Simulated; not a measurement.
**CH7NOSSi: one molecule under many settings**

Aim: run CH7NOSSi under a spread of inputs, and see what each costs and gives.

Computed with an electronic-structure code, Gaussian basis. Level: the settings change from run to run.

## 1. The relaxed structure

An earlier PBE0-D4 in a triple-zeta def2 set relaxation fixed the geometry.

12 atoms, charge 0, spin multiplicity 1.

Atoms are counted from 1 here; the program's logs count them from 0.

Bond lengths: N1–C2 1.443 Å, N1–H6 1.010 Å, N1–H7 1.015 Å, C2–O3 1.416 Å, C2–Si4 1.906 Å, C2–H8 1.101 Å, O3–H9 0.965 Å, Si4–S5 2.139 Å, Si4–H10 1.485 Å, Si4–H11 1.486 Å, S5–H12 1.346 Å. Angles: C2–N1–H6 112.4°, C2–N1–H7 112.0°, H6–N1–H7 109.2°, N1–C2–O3 109.8°, N1–C2–Si4 114.6°, N1–C2–H8 107.1°, O3–C2–Si4 105.1°, O3–C2–H8 110.4°, Si4–C2–H8 109.8°, C2–O3–H9 105.9°, C2–Si4–S5 107.5°, C2–Si4–H10 111.9°, C2–Si4–H11 109.9°, S5–Si4–H10 112.0°, S5–Si4–H11 105.3°, H10–Si4–H11 110.0°, Si4–S5–H12 92.7°.

## 2. wB97X-V/x2c-TZVPPall

The input, in.yaml:

```yaml
crystal:
  periodic: [false, false, false]
  atoms:
    - {symbol: N, position_ang: [-1.187266, -0.036553, 1.074732]}
    - {symbol: C, position_ang: [0.059503, -0.578058, 0.590667]}
    - {symbol: O, position_ang: [1.143769, 0.053943, 1.245762]}
    - {symbol: Si, position_ang: [0.374137, -0.303067, -1.268609]}
    - {symbol: S, position_ang: [0.093858, 1.779329, -1.667122]}
    - {symbol: H, position_ang: [-1.947147, -0.698626, 1.005389]}
    - {symbol: H, position_ang: [-1.443864, 0.818377, 0.592342]}
    - {symbol: H, position_ang: [0.052029, -1.656293, 0.812754]}
    - {symbol: H, position_ang: [0.855875, 0.195260, 2.156026]}
    - {symbol: H, position_ang: [1.722624, -0.772007, -1.677595]}
    - {symbol: H, position_ang: [-0.669131, -0.998636, -2.066829]}
    - {symbol: H, position_ang: [1.022813, 2.141231, -0.763315]}
basis:
  gaussian: {orbitals: x2c-TZVPPall}
hamiltonian: {xc: {name: wB97X-V}}
```

Run with:

```console
$ dft run in.yaml --threads 4 --pin off --events-out ev --progress --plain --max-ram 10444MiB
```

Log:

```text
Functional definition: wB97X-V
  name "wB97X-V"
  cite "Mardirossian & Head-Gordon, Phys. Chem. Chem. Phys. 16, 9904 (2014) doi:10.1039/C3CP54374A"
  cite "Becke, J. Chem. Phys. 107, 8554 (1997) doi:10.1063/1.475007"
  cite "Vydrov & Van Voorhis, J. Chem. Phys. 133, 244103 (2010) doi:10.1063/1.3521275"
  parameter omega = 0.3/bohr
  parameter cx = 0.167
  parameter cx1 = 0.603
  parameter cx2 = 1.194
  parameter css0 = 0.556
  parameter css1 = -0.257
  parameter cos0 = 1.219
  parameter cos1 = -1.850
  parameter b = 6.0
  parameter c = 0.01
  exchange = spin_sum(e_x_unif_sr(omega)*poly(b97_u_x, 1 - cx, cx1, cx2)) + cx*exact_x_sr(omega) + exact_x_lr(omega)
  correlation = spin_sum(e_c_pw_same_spin*poly(b97_u_same, css0, css1))
      + integral(e_c_pw_opposite_spin*poly(b97_u_opposite, cos0, cos1)) + vv10(b, c)
1505 factors; their error is unknown
340 factors; integrals over basis functions are off by at most 1.1e-5 eV
mean field evaluation 1: about -23443.8416 eV, gradient 5.2e1 eV
mean field evaluation 2: about -23444.8188 eV, gradient 5.0e1 eV
mean field evaluation 4: about -23448.9529 eV, gradient 2.2e0 eV
mean field evaluation 8: about -23448.9708 eV, gradient 3.7e-2 eV
mean field evaluation 16: about -23448.9838 eV, gradient 7.3e-5 eV
mean field -23448.98379965 eV, -861.7342603450 hartree, gradient 7.3e-5 eV, S^2 0.000000; 0 other end points of the search recorded, 0 dependent functions left out
reference -23448.98379758 eV, -861.7342602690 hartree; 29, 29 occupied and 246, 246 virtual orbitals, 1505 factors
Total energy: -23448.98379758 eV, -861.7342602690 hartree
Relativity: scalar
```

Wall time 7.5 s (4 threads of Arm Neoverse V2, shared host); peak memory 0.78 GiB.

## 3. B3LYP/def2-TZVPP

Options: atoms shaken by 0.03 Å, finite nuclei, a point charge of 0.50 e beside it, D3(BJ) dispersion, the search for lower states set to off.

The input, in.yaml:

```yaml
crystal:
  periodic: [false, false, false]
  atoms:
    - {symbol: N, position_ang: [-1.175652, 0.009867, 1.029850]}
    - {symbol: C, position_ang: [0.048629, -0.565290, 0.519141]}
    - {symbol: O, position_ang: [1.121940, 0.071199, 1.224181]}
    - {symbol: Si, position_ang: [0.392977, -0.288522, -1.265093]}
    - {symbol: S, position_ang: [0.091522, 1.840327, -1.682987]}
    - {symbol: H, position_ang: [-1.945745, -0.754528, 1.021370]}
    - {symbol: H, position_ang: [-1.399901, 0.813398, 0.587376]}
    - {symbol: H, position_ang: [0.057627, -1.665912, 0.808007]}
    - {symbol: H, position_ang: [0.875810, 0.231603, 2.137851]}
    - {symbol: H, position_ang: [1.717996, -0.751616, -1.621093]}
    - {symbol: H, position_ang: [-0.683132, -1.023290, -2.051215]}
    - {symbol: H, position_ang: [1.031674, 2.152873, -0.726260]}
basis:
  gaussian: {orbitals: def2-TZVPP, nuclear_model: gaussian, point_charges: [{charge: 0.50, position_ang: [4.420, -0.192, -0.342]}]}
hamiltonian: {xc: {name: B3LYP}, dispersion: d3bj}
scf: {lower_state_search: off}
output: {forces: true}
```

Same command.

Log:

```text
Functional definition: B3LYP
  name "B3LYP"
  cite "Stephens, Devlin, Chabalowski & Frisch, J. Phys. Chem. 98, 11623 (1994) doi:10.1021/j100096a001"
  cite "Becke, Phys. Rev. A 38, 3098 (1988) doi:10.1103/PhysRevA.38.3098"
  cite "Lee, Yang & Parr, Phys. Rev. B 37, 785 (1988) doi:10.1103/PhysRevB.37.785"
  cite "Vosko, Wilk & Nusair, Can. J. Phys. 58, 1200 (1980) doi:10.1139/p80-159"
  parameter a0 = 0.2
  parameter ax = 0.72
  parameter ac = 0.81
  exchange = (1 - a0 - ax)*slater_x + ax*b88_x + a0*exact_x
  correlation = (1 - ac)*vwn_rpa_c + ac*lyp_c
these checks for a lower state are left out or cut short: stability, starts, cluster_reference, orbital_swaps, neighbouring_geometries, increment
1486 factors; their error is unknown
mean field evaluation 1: about -23395.7529 eV, gradient 7.1e1 eV
mean field evaluation 2: about -23379.2376 eV, gradient 1.1e2 eV
mean field evaluation 4: about -23405.1742 eV, gradient 5.6e0 eV
mean field evaluation 8: about -23405.2450 eV, gradient 4.5e-1 eV
mean field evaluation 16: about -23405.2452 eV, gradient 8.4e-3 eV
mean field -23405.24523199 eV, -860.1268976306 hartree, gradient 8.7e-6 eV, S^2 0.000000; 0 other end points of the search recorded, 0 dependent functions left out
the calculation of the forces begins
reference -23405.24550420 eV, -860.1269076340 hartree; 29, 29 occupied and 246, 246 virtual orbitals, 1486 factors
Total energy: -23405.77631329 eV, -860.1464145084 hartree
Atom 0 at    -1.175652     0.009867     1.029850 Å, force    -0.810404    -5.594797     1.603063 eV/Å
Atom 1 at     0.048629    -0.565290     0.519141 Å, force     0.045011    -0.802550     2.411548 eV/Å
Atom 2 at     1.121940     0.071199     1.224181 Å, force     1.200867     0.122079    -0.544631 eV/Å
Atom 3 at     0.392977    -0.288522    -1.265093 Å, force    -1.421460     0.449409    -1.403056 eV/Å
Atom 4 at     0.091522     1.840327    -1.682987 Å, force     0.783440    -0.521569     0.669241 eV/Å
Atom 5 at    -1.945745    -0.754528     1.021370 Å, force     1.496247     2.309663    -0.075271 eV/Å
Atom 6 at    -1.399901     0.813398     0.587376 Å, force    -1.343670     2.996502    -1.772863 eV/Å
Atom 7 at     0.057627    -1.665912     0.808007 Å, force    -0.174767     1.000805    -0.544528 eV/Å
Atom 8 at     0.875810     0.231603     2.137851 Å, force    -0.412242    -0.104858     0.112365 eV/Å
Atom 9 at     1.717996    -0.751616    -1.621093 Å, force     0.664547    -0.171087    -0.207906 eV/Å
Atom 10 at    -0.683132    -1.023290    -2.051215 Å, force     0.634110     0.331720     0.236820 eV/Å
Atom 11 at     1.031674     2.152873    -0.726260 Å, force    -0.557025    -0.016863    -0.517167 eV/Å
Dipole moment:    -0.456721    -0.235234     0.187716 e Å
Checks for a lower state left out: stability, starts, cluster_reference, orbital_swaps, neighbouring_geometries, increment
```

It took 4 s on 4 threads of Arm Neoverse V2, shared host; peak memory 0.84 GiB.

Largest force 5.876 eV/Å, dipole 2.63 D.

## 4. r2SCANh/aug-pcseg-2

The input, in.yaml:

```yaml
crystal:
  periodic: [false, false, false]
  atoms:
    - {symbol: N, position_ang: [-1.187266, -0.036553, 1.074732]}
    - {symbol: C, position_ang: [0.059503, -0.578058, 0.590667]}
    - {symbol: O, position_ang: [1.143769, 0.053943, 1.245762]}
    - {symbol: Si, position_ang: [0.374137, -0.303067, -1.268609]}
    - {symbol: S, position_ang: [0.093858, 1.779329, -1.667122]}
    - {symbol: H, position_ang: [-1.947147, -0.698626, 1.005389]}
    - {symbol: H, position_ang: [-1.443864, 0.818377, 0.592342]}
    - {symbol: H, position_ang: [0.052029, -1.656293, 0.812754]}
    - {symbol: H, position_ang: [0.855875, 0.195260, 2.156026]}
    - {symbol: H, position_ang: [1.722624, -0.772007, -1.677595]}
    - {symbol: H, position_ang: [-0.669131, -0.998636, -2.066829]}
    - {symbol: H, position_ang: [1.022813, 2.141231, -0.763315]}
basis:
  gaussian: {orbitals: aug-pcseg-2}
hamiltonian: {xc: {name: r2SCANh}}
```

Same command.

Log:

```text
Functional definition: r2SCANh
  name "r2SCANh"
  cite "Bursch, Neugebauer, Ehlert & Grimme, J. Chem. Phys. 156, 134105 (2022) doi:10.1063/5.0086040"
  cite "Furness, Kaplan, Ning, Perdew & Sun, J. Phys. Chem. Lett. 11, 8208 (2020) doi:10.1021/acs.jpclett.0c02405"
  cite "Furness, Kaplan, Ning, Perdew & Sun, J. Phys. Chem. Lett. 11, 9248 (2020) doi:10.1021/acs.jpclett.0c03077"
  parent r2scan
  parameter a = 0.1
  parameter k0 = 0.174
  parameter k1 = 0.065
  parameter a1 = 4.9479
  exchange = (1 - a)*r2scan_x(k0 = k0, k1 = k1, a1 = a1) + a*exact_x
  correlation = r2scan_c
1674 factors; their error is unknown
mean field evaluation 1: about -23390.7962 eV, gradient 7.0e1 eV
mean field evaluation 2: about -23372.8009 eV, gradient 1.1e2 eV
mean field evaluation 4: about -23400.2561 eV, gradient 4.4e0 eV
mean field evaluation 8: about -23400.2971 eV, gradient 1.7e-1 eV
mean field evaluation 16: about -23400.3002 eV, gradient 6.1e-4 eV
mean field -23400.30017115 eV, -859.9451699966 hartree, gradient 1.2e-5 eV, S^2 0.000000; 0 other end points of the search recorded, 0 dependent functions left out
reference -23400.30019616 eV, -859.9451709156 hartree; 29, 29 occupied and 370, 370 virtual orbitals, 1674 factors
Total energy: -23400.30019616 eV, -859.9451709156 hartree
```

Wall time 11 s (4 threads of Arm Neoverse V2, shared host); peak memory 1.2 GiB.

## 5. LC-wPBE/def2-SVP

Options: coordinates scaled by 1.25.

The input, in.yaml:

```yaml
crystal:
  periodic: [false, false, false]
  atoms:
    - {symbol: N, position_ang: [-1.484082, -0.045691, 1.343414]}
    - {symbol: C, position_ang: [0.074378, -0.722572, 0.738334]}
    - {symbol: O, position_ang: [1.429711, 0.067428, 1.557202]}
    - {symbol: Si, position_ang: [0.467671, -0.378834, -1.585761]}
    - {symbol: S, position_ang: [0.117322, 2.224161, -2.083902]}
    - {symbol: H, position_ang: [-2.433934, -0.873282, 1.256736]}
    - {symbol: H, position_ang: [-1.804829, 1.022972, 0.740427]}
    - {symbol: H, position_ang: [0.065037, -2.070366, 1.015943]}
    - {symbol: H, position_ang: [1.069844, 0.244076, 2.695032]}
    - {symbol: H, position_ang: [2.153280, -0.965008, -2.096994]}
    - {symbol: H, position_ang: [-0.836414, -1.248295, -2.583536]}
    - {symbol: H, position_ang: [1.278516, 2.676538, -0.954143]}
basis:
  gaussian: {orbitals: def2-SVP}
hamiltonian: {xc: {name: LC-wPBE}}
output: {forces: true}
```

The command is unchanged.

Log:

```text
Functional definition: LC-wPBE
  name "LC-wPBE"
  cite "Vydrov & Scuseria, J. Chem. Phys. 125, 234109 (2006) doi:10.1063/1.2409292"
  cite "Heyd & Scuseria, J. Chem. Phys. 120, 7274 (2004) doi:10.1063/1.1668634"
  cite "Ernzerhof & Perdew, J. Chem. Phys. 109, 3313 (1998) doi:10.1063/1.476928"
  cite "Perdew, Burke & Ernzerhof, Phys. Rev. Lett. 77, 3865 (1996) doi:10.1103/PhysRevLett.77.3865"
  parent pbe
  parameter omega = 0.4/bohr
  exchange = pbe_x_sr(omega) + exact_x_lr(omega)
  correlation = pbe_c
1280 factors; their error is unknown
426 factors; integrals over basis functions are off by at most 3.7e-5 eV
mean field evaluation 1: about -23365.7718 eV, gradient 5.3e1 eV
mean field evaluation 2: about -23362.7171 eV, gradient 6.9e1 eV
mean field evaluation 4: about -23372.3043 eV, gradient 3.6e0 eV
mean field evaluation 8: about -23372.3465 eV, gradient 1.1e-1 eV
mean field evaluation 16: about -23372.2477 eV, gradient 4.6e-4 eV
mean field -23372.24766528 eV, -858.9142594207 hartree, gradient 1.4e-5 eV, S^2 0.000000; 0 other end points of the search recorded, 0 dependent functions left out
the calculation of the forces begins
reference -23372.24766529 eV, -858.9142594209 hartree; 29, 29 occupied and 84, 84 virtual orbitals, 1280 factors
Total energy: -23372.24766529 eV, -858.9142594209 hartree
Atom 0 at    -1.484082    -0.045691     1.343414 Å, force    -0.345812    -0.546425    -3.249055 eV/Å
Atom 1 at     0.074378    -0.722572     0.738334 Å, force    -0.522860     0.186319     1.443694 eV/Å
Atom 2 at     1.429711     0.067428     1.557202 Å, force    -5.677690    -1.463981     2.629319 eV/Å
Atom 3 at     0.467671    -0.378834    -1.585761 Å, force    -0.220513     0.150610     0.348793 eV/Å
Atom 4 at     0.117322     2.224161    -2.083902 Å, force     3.362603    -2.071873     3.508623 eV/Å
Atom 5 at    -2.433934    -0.873282     1.256736 Å, force     4.262875     3.443682    -0.240196 eV/Å
Atom 6 at    -1.804829     1.022972     0.740427 Å, force     1.516811    -4.858725     2.058017 eV/Å
Atom 7 at     0.065037    -2.070366     1.015943 Å, force     0.079648     4.736467    -0.790433 eV/Å
Atom 8 at     1.069844     0.244076     2.695032 Å, force     1.262838    -1.048749    -5.680966 eV/Å
Atom 9 at     2.153280    -0.965008    -2.096994 Å, force    -3.124228     1.139813     0.961393 eV/Å
Atom 10 at    -0.836414    -1.248295    -2.583536 Å, force     2.387178     1.612492     1.875387 eV/Å
Atom 11 at     1.278516     2.676538    -0.954143 Å, force    -2.980851    -1.279631    -2.864575 eV/Å
Dipole moment:    -0.270506    -0.474843     0.125790 e Å
```

It took 1.4 s on 4 threads of Arm Neoverse V2, shared host.

Largest force 6.426 eV/Å, dipole 2.69 D.

## 6. HSE06/6-31G*

Options: density fitting with def2-universal-jkfit, a point charge of 2.00 e beside it.

The input, in.yaml:

```yaml
crystal:
  periodic: [false, false, false]
  atoms:
    - {symbol: N, position_ang: [-1.187266, -0.036553, 1.074732]}
    - {symbol: C, position_ang: [0.059503, -0.578058, 0.590667]}
    - {symbol: O, position_ang: [1.143769, 0.053943, 1.245762]}
    - {symbol: Si, position_ang: [0.374137, -0.303067, -1.268609]}
    - {symbol: S, position_ang: [0.093858, 1.779329, -1.667122]}
    - {symbol: H, position_ang: [-1.947147, -0.698626, 1.005389]}
    - {symbol: H, position_ang: [-1.443864, 0.818377, 0.592342]}
    - {symbol: H, position_ang: [0.052029, -1.656293, 0.812754]}
    - {symbol: H, position_ang: [0.855875, 0.195260, 2.156026]}
    - {symbol: H, position_ang: [1.722624, -0.772007, -1.677595]}
    - {symbol: H, position_ang: [-0.669131, -0.998636, -2.066829]}
    - {symbol: H, position_ang: [1.022813, 2.141231, -0.763315]}
basis:
  gaussian: {orbitals: "6-31G*", fitting: {mean_field: def2-universal-jkfit}, point_charges: [{charge: 2.00, position_ang: [5.043, -0.067, 0.719]}]}
hamiltonian: {xc: {name: HSE06}}
output: {forces: true}
```

The command is unchanged.

Log:

```text
Functional definition: HSE06
  name "HSE06"
  cite "Heyd, Scuseria & Ernzerhof, J. Chem. Phys. 118, 8207 (2003) doi:10.1063/1.1564060"
  cite "Krukau, Vydrov, Izmaylov & Scuseria, J. Chem. Phys. 125, 224106 (2006) doi:10.1063/1.2404663"
  cite "Heyd & Scuseria, J. Chem. Phys. 120, 7274 (2004) doi:10.1063/1.1668634"
  cite "Ernzerhof & Perdew, J. Chem. Phys. 109, 3313 (1998) doi:10.1063/1.476928"
  cite "Perdew, Burke & Ernzerhof, Phys. Rev. Lett. 77, 3865 (1996) doi:10.1103/PhysRevLett.77.3865"
  parent pbe
  parameter a = 0.25
  parameter omega = 0.11/bohr
  # The whole range is PBE's own exchange, as in plane waves. The composition of these papers is wPBEh.
  exchange = pbe_x - a*pbe_x_sr(omega) + a*exact_x_sr(omega)
  correlation = pbe_c
611 factors; integrals over basis functions are off by at most 7.3e-2 eV
611 factors; integrals over basis functions are off by at most 1.8e-7 eV
mean field evaluation 1: about -23382.1960 eV, gradient 5.5e1 eV
mean field evaluation 2: about -23377.1315 eV, gradient 7.5e1 eV
mean field evaluation 4: about -23388.1045 eV, gradient 1.6e0 eV
mean field evaluation 8: about -23388.1096 eV, gradient 2.9e-2 eV
mean field -23388.10958395 eV, -859.4971741802 hartree, gradient 6.0e-5 eV, S^2 0.000000; 0 other end points of the search recorded, 0 dependent functions left out
the calculation of the forces begins
reference -23388.10961856 eV, -859.4971754521 hartree; 29, 29 occupied and 68, 68 virtual orbitals, 611 factors
Total energy: -23388.10961856 eV, -859.4971754521 hartree
Atom 0 at    -1.187266    -0.036553     1.074732 Å, force     0.646297    -0.079869    -0.100308 eV/Å
Atom 1 at     0.059503    -0.578058     0.590667 Å, force    -0.738345    -0.322353    -0.246082 eV/Å
Atom 2 at     1.143769     0.053943     1.245762 Å, force     1.413111     0.175705     0.108433 eV/Å
Atom 3 at     0.374137    -0.303067    -1.268609 Å, force    -0.924228     0.114564    -0.272513 eV/Å
Atom 4 at     0.093858     1.779329    -1.667122 Å, force     0.137575    -0.061375    -0.096368 eV/Å
Atom 5 at    -1.947147    -0.698626     1.005389 Å, force    -0.160789    -0.108871     0.075368 eV/Å
Atom 6 at    -1.443864     0.818377     0.592342 Å, force    -0.124535     0.147045     0.000583 eV/Å
Atom 7 at     0.052029    -1.656293     0.812754 Å, force    -0.009616    -0.019954     0.061171 eV/Å
Atom 8 at     0.855875     0.195260     2.156026 Å, force    -0.424302     0.111655     0.348495 eV/Å
Atom 9 at     1.722624    -0.772007    -1.677595 Å, force     0.496029    -0.107347     0.030114 eV/Å
Atom 10 at    -0.669131    -0.998636    -2.066829 Å, force     0.188349    -0.020746     0.015300 eV/Å
Atom 11 at     1.022813     2.141231    -0.763315 Å, force     0.000062     0.172033     0.117402 eV/Å
Dipole moment:    -0.792144    -0.254516     0.127158 e Å
```

Wall time 1.1 s (4 threads of Arm Neoverse V2, shared host).

Largest force 1.428 eV/Å, dipole 4.04 D.

## 7. B3LYP5/pcseg-2

Options: the search for lower states set to full.

Changes to in.yaml since step 6:

```diff
@@ -16,4 +16,5 @@
 basis:
-  gaussian: {orbitals: "6-31G*", fitting: {mean_field: def2-universal-jkfit}, point_charges: [{charge: 2.00, position_ang: [5.043, -0.067, 0.719]}]}
-hamiltonian: {xc: {name: HSE06}}
+  gaussian: {orbitals: pcseg-2}
+hamiltonian: {xc: {name: B3LYP5}}
+scf: {lower_state_search: full}
 output: {forces: true}
```

Launched as before.

Log:

```text
Functional definition: B3LYP5
  name "B3LYP5"
  cite "Stephens, Devlin, Chabalowski & Frisch, J. Phys. Chem. 98, 11623 (1994) doi:10.1021/j100096a001"
  cite "Becke, Phys. Rev. A 38, 3098 (1988) doi:10.1103/PhysRevA.38.3098"
  cite "Lee, Yang & Parr, Phys. Rev. B 37, 785 (1988) doi:10.1103/PhysRevB.37.785"
  cite "Vosko, Wilk & Nusair, Can. J. Phys. 58, 1200 (1980) doi:10.1139/p80-159"
  parameter a0 = 0.2
  parameter ax = 0.72
  parameter ac = 0.81
  exchange = (1 - a0 - ax)*slater_x + ax*b88_x + a0*exact_x
  correlation = (1 - ac)*vwn5_c + ac*lyp_c
1380 factors; their error is unknown
mean field evaluation 1: about -23390.2113 eV, gradient 7.1e1 eV
mean field evaluation 2: about -23373.1490 eV, gradient 1.1e2 eV
mean field evaluation 4: about -23399.8676 eV, gradient 4.4e0 eV
mean field evaluation 8: about -23399.9684 eV, gradient 4.5e-1 eV
mean field evaluation 16: about -23399.9687 eV, gradient 7.0e-5 eV
mean field -23399.96869606 eV, -859.9329885117 hartree, gradient 1.9e-5 eV, S^2 0.000000; 0 other end points of the search recorded, 0 dependent functions left out
the calculation of the forces begins
reference -23399.96900047 eV, -859.9329996984 hartree; 29, 29 occupied and 227, 227 virtual orbitals, 1380 factors
Total energy: -23399.96900047 eV, -859.9329996984 hartree
Atom 0 at    -1.187266    -0.036553     1.074732 Å, force    -0.276399     0.080681     0.037436 eV/Å
Atom 1 at     0.059503    -0.578058     0.590667 Å, force    -0.027353    -0.370312    -0.220002 eV/Å
Atom 2 at     1.143769     0.053943     1.245762 Å, force     0.244263     0.124178     0.239965 eV/Å
Atom 3 at     0.374137    -0.303067    -1.268609 Å, force     0.068276    -0.252381    -0.200511 eV/Å
Atom 4 at     0.093858     1.779329    -1.667122 Å, force    -0.003754     0.218472    -0.075224 eV/Å
Atom 5 at    -1.947147    -0.698626     1.005389 Å, force    -0.030954     0.011125     0.038850 eV/Å
Atom 6 at    -1.443864     0.818377     0.592342 Å, force    -0.046546    -0.004002     0.066298 eV/Å
Atom 7 at     0.052029    -1.656293     0.812754 Å, force     0.000692     0.063336     0.000423 eV/Å
Atom 8 at     0.855875     0.195260     2.156026 Å, force     0.076120     0.036344     0.050819 eV/Å
Atom 9 at     1.722624    -0.772007    -1.677595 Å, force    -0.080272     0.013052     0.028204 eV/Å
Atom 10 at    -0.669131    -0.998636    -2.066829 Å, force     0.064945     0.025420     0.048068 eV/Å
Atom 11 at     1.022813     2.141231    -0.763315 Å, force     0.010982     0.054088    -0.014326 eV/Å
Dipole moment:    -0.256581    -0.262652     0.172236 e Å
```

Run time: 4.1 s. Hardware: 4 threads of Arm Neoverse V2, shared host; peak memory 0.75 GiB.

Largest force 0.432 eV/Å, dipole 1.95 D.

[end of part 1 of 2]
